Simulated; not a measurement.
# BePd (Pm-3m): point defect (interstitial) in a supercell, by script

What does a point defect do in BePd (Pm-3m)? A script is to give a point defect (interstitial) in a supercell; the system is BePd (Pm-3m).

Computed with an electronic-structure code, driven from Python. Level of theory: DFT r2SCAN, plane waves, norm-conserving potentials.

### 1 The structure

The structure is cubic, space group Pm-3m (No. 221). The conventional cell has a = 2.813 Å, b = 2.813 Å, c = 2.813 Å, α = 90.00°, β = 90.00°, γ = 90.00°. Be (site symmetry m-3m) has 8 Pd at 2.44 Å as nearest neighbours. Pd (site symmetry m-3m) is surrounded by 8 Be at 2.44 Å.

The script reads bepd.xyz:

```xyz
2
Lattice="2.813 0.0 0.0 0.0 2.813 0.0 0.0 0.0 2.813" Properties=species:S:1:pos:R:3 pbc="T T T"
Be    0.00000000    0.00000000    0.00000000
Pd    1.40650000    1.40650000    1.40650000
```

### 2 The code

Contents of bepd_defect.py:

```python
"""Point defect (interstitial) in BePd."""

from dataclasses import dataclass
import warnings

import dft as az
import numpy as np


@dataclass
class Settings:
    functional: str = "r2scan"
    smearing: str = "methfessel_paxton"


settings = Settings()


def main() -> None:
    warnings.simplefilter("ignore", az.DeckWarning)

    xtal = az.Crystal.from_extxyz("bepd.xyz")
    host = xtal.supercell(2)
    defective = host.interstitial("H", at=(0.0, 0.25, 0.5))

    def prepare(structure):
        return (
            structure.calculation()
            .functional(settings.functional)
            .pseudopotentials("nc")
            .kpoints(3, shift=0.5)
            .occupations(settings.smearing, width=10 * az.meV)
            .eigensolver("davidson", mixed_precision=False)
            .band_table()
        )


    perfect = prepare(host).run(threads=1).report
    base = prepare(defective).forces()
    out = base.run(threads=1)
    r = out.report

    n_host, n_defect = len(perfect["lattice"]["sites"]), len(r["lattice"]["sites"])
    print(f"perfect cell: {n_host} atoms, F = {perfect['free_energy_ev']:.4f} eV")
    print(f"defect cell:  {n_defect} atoms, F = {r['free_energy_ev']:.4f} eV")
    # chemical potentials are still to be added to this difference
    print(f"difference {r['free_energy_ev'] - perfect['free_energy_ev']:.4f} eV (no chemical potentials)")

    for site in out.lattice.sites:
        print(f"{site.symbol:2s}", " ".join(f"{v:8.4f}" for v in site.position_ang))

    pull = np.linalg.norm(r["forces_ev_ang"], axis=1)
    for atom in np.argsort(-pull)[:5]:
        print(f"force on {out.lattice.sites[atom].symbol}{atom}: {pull[atom]:.3f} eV/A")


if __name__ == "__main__":
    main()
```

### 3 What the engine is handed

The engine receives this input (first run):

```yaml
crystal:
  lattice:
    - [2.813, 0.0, 0.0]
    - [0.0, 2.813, 0.0]
    - [0.0, 0.0, 2.813]
  atoms:
    - { symbol: Be, position: [0.0, 0.0, 0.0] }
    - { symbol: Pd, position: [0.5, 0.5, 0.5] }
  supercell: [2, 2, 2]
kpoints:
  mp_grid:
    grid: [3, 3, 3]
    shift: [0.5, 0.5, 0.5]
hamiltonian:
  xc: r2scan
  pseudopotentials:
    kind: nc
scf:
  occupations:
    method: methfessel_paxton
    width: 0.01
  eigensolver:
    kind: davidson
    mixed_precision: false
output:
  eigenvalues: true
```

### 4 Running it

The run is started by

```console
> python bepd_defect.py
```

The log of the run:

```text
perfect cell: 16 atoms, F = -31210.8974 eV
defect cell:  17 atoms, F = -31225.3357 eV
difference -14.4383 eV (no chemical potentials)
Be   0.0000   0.0000   0.0000
Pd   1.4065   1.4065   1.4065
Be   0.0000   0.0000   2.8130
Pd   1.4065   1.4065   4.2195
Be   0.0000   2.8130   0.0000
Pd   1.4065   4.2195   1.4065
Be   0.0000   2.8130   2.8130
Pd   1.4065   4.2195   4.2195
Be   2.8130   0.0000   0.0000
Pd   4.2195   1.4065   1.4065
Be   2.8130   0.0000   2.8130
Pd   4.2195   1.4065   4.2195
Be   2.8130   2.8130   0.0000
Pd   4.2195   4.2195   1.4065
Be   2.8130   2.8130   2.8130
Pd   4.2195   4.2195   4.2195
H    0.0000   0.7033   1.4065
force on Pd1: 2.323 eV/A
force on Pd9: 2.323 eV/A
force on H16: 1.222 eV/A
force on Be0: 0.974 eV/A
force on Be2: 0.974 eV/A
```

Wall time 5.5 min (1 thread of Arm Neoverse V2, shared host); peak memory 2.5 GiB.

### 5 What changed from run to run

The engine's inputs for the other runs:

Run 2, against run 1:

```diff
@@ -9,0 +10,2 @@
+  defects:
+    - { interstitial: { symbol: H, position: [0.0, 0.125, 0.25] } }
@@ -25,0 +28 @@
+  forces: true
```

### 6 What the script built

Run 2 starts from these 17 atoms:

```xyz
17
Lattice="5.626 0.000 0.000 0.000 5.626 0.000 0.000 0.000 5.626" Properties=species:S:1:pos:R:3 pbc="T T T"
Be    0.000    0.000    0.000
Pd    1.407    1.407    1.407
Be    0.000    0.000    2.813
Pd    1.407    1.407    4.220
Be    0.000    2.813    0.000
Pd    1.407    4.220    1.407
Be    0.000    2.813    2.813
Pd    1.407    4.220    4.220
Be    2.813    0.000    0.000
Pd    4.220    1.407    1.407
Be    2.813    0.000    2.813
Pd    4.220    1.407    4.220
Be    2.813    2.813    0.000
Pd    4.220    4.220    1.407
Be    2.813    2.813    2.813
Pd    4.220    4.220    4.220
H     0.000    0.703    1.407
```

Lines on the test bed's own set-up are left out of the output.

### 7 The engine's runs

The 2 runs, in the order started:

```csv
run,system,space group,energy (eV/atom),SCF cycles,CPU time (s)
1,BePd (16 atoms),Pm-3m,-1950.6811,8,44
2,Be8HPd8 (17 atoms),Pmm2,-1836.7845,13,290
```

Energies are free energies F = E - TS of the smeared occupations. Totals carry meaning only in balanced differences at one level of theory.

### 8 Summary of results

| quantity | value |
| --- | --- |
| runs compared | 2 |
| force on Pd1 (as printed) | 2.323 eV/A |
| force on Pd9 (as printed) | 2.323 eV/A |
| force on H16 (as printed) | 1.222 eV/A |
| force on Be0 (as printed) | 0.974 eV/A |
| force on Be2 (as printed) | 0.974 eV/A |

In words: In CPU time, run 2 (Be8HPd8 (17 atoms)) cost about 6.6 times as much as run 1 (BePd (16 atoms)). A formation energy would need chemical potentials for the atoms added or removed, which the two totals don't give. The cell is small, so the defect feels its images. What to keep in mind:
- Such functionals run on norm-conserving files made under PBE, which can move pressures by some GPa.
- The mesh is modest for a metal, so energies can be off by several to tens of meV an atom and pressures by half a GPa or more; differences at equal mesh fare better.
- The atoms stand at ideal sites; relaxing them can change energy and levels by an eV or more.
- The difference holds no chemical potentials.
- Errors of mesh and smearing per atom add up over the supercell, so the energy can be off by tenths of an eV.
- The supercell is small, so the defect meets its images and the energies aren't those of an isolated defect; a partly filled defect level may also lower its energy by spin or distortion. For a charged cell the difference holds no correction, alignment or term for the electrons' reservoir.
